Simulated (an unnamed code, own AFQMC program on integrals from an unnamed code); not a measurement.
# SeBr− (singlet): AFQMC on the coupled-cluster ladder, aug-cc-pVDZ

How near does AFQMC come to the top of the ladder for SeBr− (singlet)?

Method: aug-cc-pVDZ, frozen cores; program: unnamed code, Gaussian basis, and an in-house AFQMC program on its integrals; all values are calculated.

To be run: PBE (unrestricted); r2SCAN (unrestricted); PBE0 (unrestricted); B3LYP (unrestricted); wB97M-V (unrestricted); B2PLYP (unrestricted); CCSD(T) on RHF; CCSDT(Q) on RHF; CCSD(T) on RHF; CCSD(T) on RHF; Phaseless AFQMC, CISD trial on RHF; Phaseless AFQMC, single-determinant trial on RHF; Free-projection AFQMC, CISD trial on RHF; UHF.

## Step 1: The geometry

The geometry is a PBE0/def2-TZVPD stationary point (not a proven minimum). No spin-orbit coupling is included. The filled d shell of Se, Br may be among the frozen orbitals whatever the setting's name suggests; the logs give the count.

2 atoms, charge -1, spin multiplicity 1.

Atoms are counted from 1 here; the program's logs count them from 0.

Bond lengths: Se1–Br2 2.381 Å.

## Step 2: PBE (unrestricted)

Contents of in.yaml:

```yaml
crystal:
  periodic: [false, false, false]
  atoms:
    - {symbol: Se, position_ang: [0.000000, 0.000000, 0.000000]}
    - {symbol: Br, position_ang: [0.000000, 0.000000, 2.381000]}
basis:
  gaussian: {orbitals: aug-cc-pVDZ}
total_charge: -1
magnetization: {spin_polarized: true, initial_magnetization: 0}
hamiltonian: {xc: {name: PBE}}
output: {orbitals: {seedname: orbitals}}
```

The run is started by

```bash
$ dft run in.yaml --threads 1 --pin off --events-out ev --progress --plain --max-ram 1843MiB
```

Log:

```text
Functional definition: PBE
  name "PBE"
  cite "Perdew, Burke & Ernzerhof, Phys. Rev. Lett. 77, 3865 (1996) doi:10.1103/PhysRevLett.77.3865"
  parent pbe
  parameter kappa = 0.804
  parameter beta = 0.06672455060314922
  exchange = pbe_x(kappa = kappa, mu = beta*pi^2/3)
  correlation = pbe_c(beta = beta)
886 factors; their error is unknown
mean field evaluation 1: about -135373.9716 eV, gradient 2.0e1 eV
mean field evaluation 2: about -135368.9258 eV, gradient 3.3e1 eV
mean field evaluation 4: about -135376.3210 eV, gradient 2.6e0 eV
mean field evaluation 8: about -135376.3464 eV, gradient 6.3e-3 eV
mean field evaluation 16: about -135374.7487 eV, gradient 3.5e-1 eV
mean field -135376.34639296 eV, -4974.9889685578 hartree, gradient 2.1e-5 eV, S^2 0.000000; 4 other end points of the search recorded, 0 dependent functions left out
reference -135376.34642452 eV, -4974.9889697178 hartree; 35, 35 occupied and 37, 37 virtual orbitals, 886 factors
Total energy: -135376.34642452 eV, -4974.9889697178 hartree
```

Wall time 5 s (1 thread of Arm Neoverse V1, shared host).

From the report: ⟨S²⟩ of the determinant 0.000 (pure singlet: 0.00).

## Step 3: r2SCAN (unrestricted)

in.yaml: that of step 2 with these lines changed.

```diff
@@ -9,3 +9,2 @@
 magnetization: {spin_polarized: true, initial_magnetization: 0}
-hamiltonian: {xc: {name: PBE}}
-output: {orbitals: {seedname: orbitals}}
+hamiltonian: {xc: {name: r2SCAN}}
```

The command is unchanged.

Log:

```text
Functional definition: r2SCAN
  name "r2SCAN"
  cite "Furness, Kaplan, Ning, Perdew & Sun, J. Phys. Chem. Lett. 11, 8208 (2020) doi:10.1021/acs.jpclett.0c02405"
  cite "Furness, Kaplan, Ning, Perdew & Sun, J. Phys. Chem. Lett. 11, 9248 (2020) doi:10.1021/acs.jpclett.0c03077"
  parent r2scan
  parameter k0 = 0.174
  parameter k1 = 0.065
  parameter a1 = 4.9479
  exchange = r2scan_x(k0 = k0, k1 = k1, a1 = a1)
  correlation = r2scan_c
886 factors; their error is unknown
mean field evaluation 1: about -135393.9507 eV, gradient 1.8e1 eV
mean field evaluation 2: about -135390.6765 eV, gradient 2.8e1 eV
mean field evaluation 4: about -135395.8342 eV, gradient 1.7e0 eV
mean field evaluation 8: about -135395.8238 eV, gradient 4.7e-3 eV
mean field evaluation 16: about -135394.2240 eV, gradient 2.6e-1 eV
mean field -135395.82384909 eV, -4975.7047518683 hartree, gradient 4.6e-5 eV, S^2 0.000000; 4 other end points of the search recorded, 0 dependent functions left out
reference -135395.82387942 eV, -4975.7047529832 hartree; 35, 35 occupied and 37, 37 virtual orbitals, 886 factors
Total energy: -135395.82387942 eV, -4975.7047529832 hartree
```

Wall time 14 s (1 thread of Arm Neoverse V1, shared host).

From the report: ⟨S²⟩ of the determinant 0.000 (pure singlet: 0.00).

## Step 4: PBE0 (unrestricted)

in.yaml: that of step 3 with these lines changed.

```diff
@@ -9,2 +9,3 @@
 magnetization: {spin_polarized: true, initial_magnetization: 0}
-hamiltonian: {xc: {name: r2SCAN}}
+hamiltonian: {xc: {name: PBE0}}
+output: {orbitals: {seedname: orbitals}}
```

Launched as before.

Log:

```text
Functional definition: PBE0
  name "PBE0"
  cite "Adamo & Barone, J. Chem. Phys. 110, 6158 (1999) doi:10.1063/1.478522"
  cite "Perdew, Burke & Ernzerhof, Phys. Rev. Lett. 77, 3865 (1996) doi:10.1103/PhysRevLett.77.3865"
  parent pbe
  parameter a = 0.25
  parameter kappa = 0.804
  parameter beta = 0.06672455060314922
  exchange = (1 - a)*pbe_x(kappa = kappa, mu = beta*pi^2/3) + a*exact_x
  correlation = pbe_c(beta = beta)
802 factors; integrals over basis functions are off by at most 7.9e-4 eV
mean field evaluation 1: about -135379.1513 eV, gradient 1.6e1 eV
mean field evaluation 2: about -135378.2229 eV, gradient 2.0e1 eV
mean field evaluation 4: about -135380.7775 eV, gradient 9.6e-1 eV
mean field evaluation 8: about -135380.7866 eV, gradient 2.5e-3 eV
mean field evaluation 16: about -135380.7866 eV, gradient 1.4e-5 eV
mean field -135380.78658611 eV, -4975.1521426467 hartree, gradient 1.4e-5 eV, S^2 0.000000; 1 other end points of the search recorded, 0 dependent functions left out
reference -135380.78661105 eV, -4975.1521435632 hartree; 35, 35 occupied and 37, 37 virtual orbitals, 802 factors
Total energy: -135380.78661105 eV, -4975.1521435632 hartree
```

Run time: 4.9 s. Hardware: 1 thread of Arm Neoverse V1, shared host.

From the report: ⟨S²⟩ of the determinant 0.000 (pure singlet: 0.00).

## Step 5: B3LYP (unrestricted)

in.yaml: that of step 4 with these lines changed.

```diff
@@ -9,3 +9,2 @@
 magnetization: {spin_polarized: true, initial_magnetization: 0}
-hamiltonian: {xc: {name: PBE0}}
-output: {orbitals: {seedname: orbitals}}
+hamiltonian: {xc: {name: B3LYP}}
```

Same command.

Log (excerpt; [...] marks lines left out):

```text
Functional definition: B3LYP
  name "B3LYP"
  cite "Stephens, Devlin, Chabalowski & Frisch, J. Phys. Chem. 98, 11623 (1994) doi:10.1021/j100096a001"
  cite "Becke, Phys. Rev. A 38, 3098 (1988) doi:10.1103/PhysRevA.38.3098"
  cite "Lee, Yang & Parr, Phys. Rev. B 37, 785 (1988) doi:10.1103/PhysRevB.37.785"
  cite "Vosko, Wilk & Nusair, Can. J. Phys. 58, 1200 (1980) doi:10.1139/p80-159"
[...]
802 factors; integrals over basis functions are off by at most 7.9e-4 eV
[...]
mean field -135398.44381835 eV, -4975.8010339630 hartree, gradient 7.2e-6 eV, S^2 0.000000; 1 other end points of the search recorded, 0 dependent functions left out
reference -135398.44399306 eV, -4975.8010403835 hartree; 35, 35 occupied and 37, 37 virtual orbitals, 802 factors
Total energy: -135398.44399306 eV, -4975.8010403835 hartree
```

Run time: 4.4 s. Hardware: 1 thread of Arm Neoverse V1, shared host.

From the report: ⟨S²⟩ of the determinant 0.000 (pure singlet: 0.00).

## Step 6: wB97M-V (unrestricted)

in.yaml: that of step 5 with these lines changed.

```diff
@@ -9,2 +9,3 @@
 magnetization: {spin_polarized: true, initial_magnetization: 0}
-hamiltonian: {xc: {name: B3LYP}}
+hamiltonian: {xc: {name: wB97M-V}}
+output: {orbitals: {seedname: orbitals}}
```

The command is unchanged.

Log (excerpt; [...] marks lines left out):

```text
Functional definition: wB97M-V
  name "wB97M-V"
  cite "Mardirossian & Head-Gordon, J. Chem. Phys. 144, 214110 (2016) doi:10.1063/1.4952647"
  cite "Becke, J. Chem. Phys. 107, 8554 (1997) doi:10.1063/1.475007"
  cite "Vydrov & Van Voorhis, J. Chem. Phys. 133, 244103 (2010) doi:10.1063/1.3521275"
  # Of w^i u^j: cxij and so on, Table III.
[...]
  gx(w, u) = 1 - cx + cx01*u + cx10*w
  gss(w, u) = css00 + css04*u^4 + css10*w + css20*w^2 + css43*w^4*u^3
  gos(w, u) = cos00 + cos10*w + (cos20 + cos21*u)*w^2 + (cos60 + cos61*u)*w^6
[...]
      + integral(e_c_pw_mod_opposite_spin*gos(b97_w_opposite, b97_u_opposite)) + vv10(b, c)
802 factors; integrals over basis functions are off by at most 7.9e-4 eV
217 factors; integrals over basis functions are off by at most 1.8e-5 eV
[...]
mean field -135389.14914317 eV, -4975.4594609501 hartree, gradient 6.6e-6 eV, S^2 0.000000; 1 other end points of the search recorded, 0 dependent functions left out
reference -135389.14918017 eV, -4975.4594623100 hartree; 35, 35 occupied and 37, 37 virtual orbitals, 802 factors
Total energy: -135389.14918017 eV, -4975.4594623100 hartree
```

Run time: 15 s. Hardware: 1 thread of Arm Neoverse V1, shared host; peak memory 0.35 GiB.

From the report: ⟨S²⟩ of the determinant 0.000 (pure singlet: 0.00).

## Step 7: B2PLYP (unrestricted)

in.yaml: that of step 6 with these lines changed.

```diff
@@ -9,3 +9,3 @@
 magnetization: {spin_polarized: true, initial_magnetization: 0}
-hamiltonian: {xc: {name: wB97M-V}}
-output: {orbitals: {seedname: orbitals}}
+hamiltonian: {xc: {name: B2PLYP}}
+correlation: {electrons: outside_noble_gas}
```

The command is unchanged.

Log (excerpt; [...] marks lines left out):

```text
Functional definition: B2PLYP
  name "B2PLYP"
  cite "Grimme, J. Chem. Phys. 124, 034108 (2006) doi:10.1063/1.2148954"
  cite "Becke, Phys. Rev. A 38, 3098 (1988) doi:10.1103/PhysRevA.38.3098"
  cite "Lee, Yang & Parr, Phys. Rev. B 37, 785 (1988) doi:10.1103/PhysRevB.37.785"
[...]
802 factors; integrals over basis functions are off by at most 7.9e-4 eV
[...]
mean field -135371.11489711 eV, -4974.7967146313 hartree, gradient 1.6e-6 eV, S^2 0.000000; 2 other end points of the search recorded, 0 dependent functions left out
28 core orbitals not correlated: weight in the atoms' cores, before any rotation towards them, 1.000 or more for the frozen orbitals, at most 0.000 for the correlated occupied ones
reference -135371.11500872 eV, -4974.7967187331 hartree; 7, 7 occupied and 37, 37 virtual orbitals, 802 factors
second order -8.28070304 eV of doubles, -0.00000000 eV of singles
Total energy: -135373.35079854 eV, -4974.8788824935 hartree
```

Run time: 6.5 s. Hardware: 1 thread of Arm Neoverse V1, shared host.

From the report: ⟨S²⟩ of the determinant 0.000 (pure singlet: 0.00).

## Step 8: CCSD(T) on RHF

Contents of in.yaml:

```yaml
crystal:
  periodic: [false, false, false]
  atoms:
    - {symbol: Se, position_ang: [0.000000, 0.000000, 0.000000]}
    - {symbol: Br, position_ang: [0.000000, 0.000000, 2.381000]}
basis:
  gaussian: {orbitals: aug-cc-pVDZ}
total_charge: -1
magnetization: {spin_polarized: false}
correlation: {method: ccsd_t, electrons: outside_noble_gas, hamiltonian_folder: ham}
```

Launched as before.

Log (excerpt; [...] marks lines left out):

```text
Functional definition: HF
  name "HF"
  cite "Fock, Z. Phys. 61, 126 (1930) doi:10.1007/BF01340294"
  parent pbe
[...]
802 factors; integrals over basis functions are off by at most 7.9e-4 eV
[...]
mean field -135302.26568452 eV, -4972.2665527364 hartree, gradient 2.1e-6 eV, S^2 0.000000; 4 other end points of the search recorded, 0 dependent functions left out
determinant -135302.26568452 eV, -4972.2665527364 hartree, with singles and doubles -135309.51836828 eV, -4972.5330839486 hartree
determinant -135296.68027849 eV, -4972.0612928507 hartree, with singles and doubles -135304.35066853 eV, -4972.3431744855 hartree
28 core orbitals not correlated: weight in the atoms' cores, before any rotation towards them, 1.000 or more for the frozen orbitals, at most 0.000 for the correlated occupied ones
reference -135302.26568452 eV, -4972.2665527364 hartree; 7, 7 occupied and 37, 37 virtual orbitals, 802 factors
second order -6.63158186 eV of doubles, -0.00000000 eV of singles
cycle   1  -7.25278153 eV  change   -9.8e-5 eV  update   3.1e-4
[...]
cycle   6  -7.25276225 eV  change   -6.4e-6 eV  update   1.1e-6
perturbative correction -0.23585923 eV, -0.0086676668 hartree
Total energy: -135309.75430599 eV, -4972.5417544997 hartree
```

Wall time 6 s (1 thread of Arm Neoverse V1, shared host).

From the report: correlation -7.4886 eV; T1 0.013; largest double amplitude 0.06.

This run also writes the integrals to the folder ham.

## Step 9: CCSDT(Q) on RHF

in.yaml: that of step 8 with these lines changed.

```diff
@@ -9,2 +9,2 @@
 magnetization: {spin_polarized: false}
-correlation: {method: ccsd_t, electrons: outside_noble_gas, hamiltonian_folder: ham}
+correlation: {method: ccsdt_q, electrons: outside_noble_gas}
```

Launched as before.

Log (excerpt; [...] marks lines left out):

```text
Functional definition: HF
  name "HF"
  cite "Fock, Z. Phys. 61, 126 (1930) doi:10.1007/BF01340294"
  parent pbe
[...]
1274 factors; integrals over basis functions are off by at most 1.2e-7 eV
[...]
mean field -135302.26573641 eV, -4972.2665546435 hartree, gradient 3.0e-6 eV, S^2 0.000000; 3 other end points of the search recorded, 0 dependent functions left out
determinant -135302.26573641 eV, -4972.2665546435 hartree, with singles and doubles -135309.51841880 eV, -4972.5330858051 hartree
determinant -135296.68032947 eV, -4972.0612947241 hartree, with singles and doubles -135304.35071789 eV, -4972.3431762995 hartree
28 core orbitals not correlated: weight in the atoms' cores, before any rotation towards them, 1.000 or more for the frozen orbitals, at most 0.000 for the correlated occupied ones
reference -135302.26573641 eV, -4972.2665546435 hartree; 7, 7 occupied and 37, 37 virtual orbitals, 1274 factors
second order -6.63158724 eV of doubles, -0.00000000 eV of singles
cycle   1  -7.05315155 eV  change   -4.2e-1 eV  update   8.2e-2
[...]
cycle  14  -7.50725112 eV  change   -9.4e-9 eV  update   1.6e-6
perturbative correction -0.02103973 eV, -0.0007731959 hartree
Total energy: -135309.79402727 eV, -4972.5432142295 hartree
```

Wall time 22 s (1 thread of Arm Neoverse V1, shared host); peak memory 0.34 GiB.

From the report: correlation -7.5283 eV; T1 0.014; largest double amplitude 0.07.

## Step 10: CCSD(T) on RHF

Contents of in.yaml:

```yaml
crystal:
  periodic: [false, false, false]
  atoms:
    - {symbol: Se, position_ang: [0.000000, 0.000000, 0.000000]}
    - {symbol: Br, position_ang: [0.000000, 0.000000, 2.381000]}
basis:
  gaussian: {orbitals: "def2-TZVPPD.json"}
total_charge: -1
magnetization: {spin_polarized: false}
correlation: {method: ccsd_t, electrons: outside_noble_gas}
```

The command is unchanged.

Log (excerpt; [...] marks lines left out):

```text
Functional definition: HF
  name "HF"
  cite "Fock, Z. Phys. 61, 126 (1930) doi:10.1007/BF01340294"
  parent pbe
[...]
725 factors; integrals over basis functions are off by at most 8.3e-4 eV
[...]
mean field -135303.82154621 eV, -4972.3237295990 hartree, gradient 3.6e-6 eV, S^2 0.000000; 2 other end points of the search recorded, 0 dependent functions left out
28 core orbitals not correlated: weight in the atoms' cores, before any rotation towards them, 1.000 or more for the frozen orbitals, at most 0.000 for the correlated occupied ones
reference -135303.82154621 eV, -4972.3237295990 hartree; 7, 7 occupied and 79, 79 virtual orbitals, 725 factors
second order -8.59806106 eV of doubles, -0.00000000 eV of singles
cycle   1  -9.09563054 eV  change   -5.0e-1 eV  update   6.7e-2
[...]
cycle   9  -9.34429489 eV  change   -9.7e-6 eV  update   1.4e-5
perturbative correction -0.42563034 eV, -0.0156416263 hartree
Total energy: -135313.59147144 eV, -4972.6827677288 hartree
```

Wall time 7 s (1 thread of Arm Neoverse V1, shared host); peak memory 0.25 GiB.

From the report: correlation -9.7699 eV; T1 0.011; largest double amplitude 0.06.

## Step 11: CCSD(T) on RHF

in.yaml: that of step 10 with these lines changed.

```diff
@@ -6,3 +6,3 @@
 basis:
-  gaussian: {orbitals: "def2-TZVPPD.json"}
+  gaussian: {orbitals: "def2-QZVPPD.json"}
 total_charge: -1
```

Same command.

Log (excerpt; [...] marks lines left out):

```text
Functional definition: HF
  name "HF"
  cite "Fock, Z. Phys. 61, 126 (1930) doi:10.1007/BF01340294"
  parent pbe
[...]
1277 factors; integrals over basis functions are off by at most 8.0e-4 eV
[...]
mean field -135306.43537268 eV, -4972.4197859500 hartree, gradient 4.2e-6 eV, S^2 0.000000; 0 other end points of the search recorded, 0 dependent functions left out
28 core orbitals not correlated: weight in the atoms' cores, before any rotation towards them, 1.000 or more for the frozen orbitals, at most 0.000 for the correlated occupied ones
reference -135306.43537268 eV, -4972.4197859500 hartree; 7, 7 occupied and 161, 161 virtual orbitals, 1277 factors
second order -9.51163400 eV of doubles, -0.00000000 eV of singles
cycle   1  -9.93356156 eV  change   -4.2e-1 eV  update   6.6e-2
[...]
cycle   9  -10.18291240 eV  change   -1.6e-5 eV  update   1.5e-5
perturbative correction -0.50664773 eV, -0.0186189607 hartree
Total energy: -135317.12493281 eV, -4972.8126200393 hartree
```

Run time: 32 s. Hardware: 1 thread of Arm Neoverse V1, shared host; peak memory 1 GiB.

From the report: correlation -10.6896 eV; T1 0.010; largest double amplitude 0.04.

## Step 12: Phaseless AFQMC, CISD trial on RHF

It reads the integrals that the CCSD(T) run on this determinant wrote.

The run is started by

```bash
$ afqmc ham --method phaseless --trial cisd --walkers 60 --populations 1 --least-time 40 --time-step 0.005 --steps-per-block 50 --equilibration-blocks 28 --max-blocks 300 --target-error 0.00045 --factor-cut 1e-05 --seed 5441 --release-times 0.24,0.51,0.99,1.62,2.4 --release-step 0.03 --release-every 4 --taylor-order 6
```

Log:

```text
orbitals 44  electrons 7 7  factors 335 of 802
reference energy -4972.26655274 Eh
CCSD correlation -0.26653394 Eh in 10 cycles, weight of the determinant in the CISD state 0.8609
energy of the start -4972.533087 Eh
 block  time / (1/Eh)  mean weight  energy / Eh
     1     0.250  0.9990  -4972.527407
     2     0.500  1.0003  -4972.530204
     3     0.750  0.9999  -4972.532354
     4     1.000  1.0026  -4972.534336
     5     1.250  0.9980  -4972.537250
     6     1.500  0.9987  -4972.539687
     7     1.750  1.0015  -4972.544356
     8     2.000  1.0012  -4972.541185
     9     2.250  1.0015  -4972.544310
    10     2.500  1.0016  -4972.538775
    13     3.250  0.9986  -4972.539435
    19     4.750  0.9997  -4972.542364
    25     6.250  1.0004  -4972.540486
    31     7.750  1.0007  -4972.540615
    37     9.250  1.0004  -4972.547965
    43    10.750  1.0004  -4972.540795
    49    12.250  1.0006  -4972.543578
    55    13.750  1.0003  -4972.539228
    61    15.250  0.9996  -4972.539417
    67    16.750  0.9981  -4972.539499
    73    18.250  1.0008  -4972.548876
    79    19.750  1.0002  -4972.539708
    85    21.250  1.0008  -4972.548128
    91    22.750  1.0010  -4972.536514
    97    24.250  0.9992  -4972.539522
   103    25.750  1.0011  -4972.542156
   109    27.250  1.0015  -4972.536890
   115    28.750  1.0003  -4972.540053
   121    30.250  0.9993  -4972.539026
   127    31.750  0.9968  -4972.544693
   133    33.250  1.0010  -4972.542040
   139    34.750  0.9983  -4972.547795
   145    36.250  1.0002  -4972.540220
   151    37.750  1.0005  -4972.545052
   157    39.250  0.9998  -4972.542052
   163    40.750  1.0001  -4972.537273
   169    42.250  0.9997  -4972.545015
   175    43.750  1.0006  -4972.542392
   181    45.250  0.9988  -4972.544553
   187    46.750  0.9975  -4972.538636
   193    48.250  1.0036  -4972.540428
   199    49.750  0.9986  -4972.540437
   205    51.250  1.0015  -4972.543880
   211    52.750  1.0015  -4972.538807
   217    54.250  0.9997  -4972.534260
   223    55.750  0.9985  -4972.544001
   229    57.250  0.9981  -4972.536915
   235    58.750  1.0008  -4972.536677
   241    60.250  0.9999  -4972.545994
   247    61.750  1.0003  -4972.540920
   253    63.250  0.9996  -4972.544958
   259    64.750  0.9988  -4972.545451
   265    66.250  0.9996  -4972.538003
blocks merged  error / Eh  count
     1  0.000319  240
     2  0.000384  120
     4  0.000441  60
     8  0.000444  30
    16  0.000449  15
released: time / (1/Eh)  energy / Eh  error  mean overlap
  0.24  -4972.543504  0.000620  0.9966
  0.51  -4972.542716  0.000635  1.0152
  0.99  -4972.541810  0.000469  1.0426
  1.62  -4972.543146  0.000561  1.0242
  2.40  -4972.544571  0.000815  0.9879
energy -4972.542971 +/- 0.000444 Eh
```

Energy -135309.7874 ± 0.0121 eV. Caveats: constraint bias not in the error.

(Part 1 of 2 ends here.)
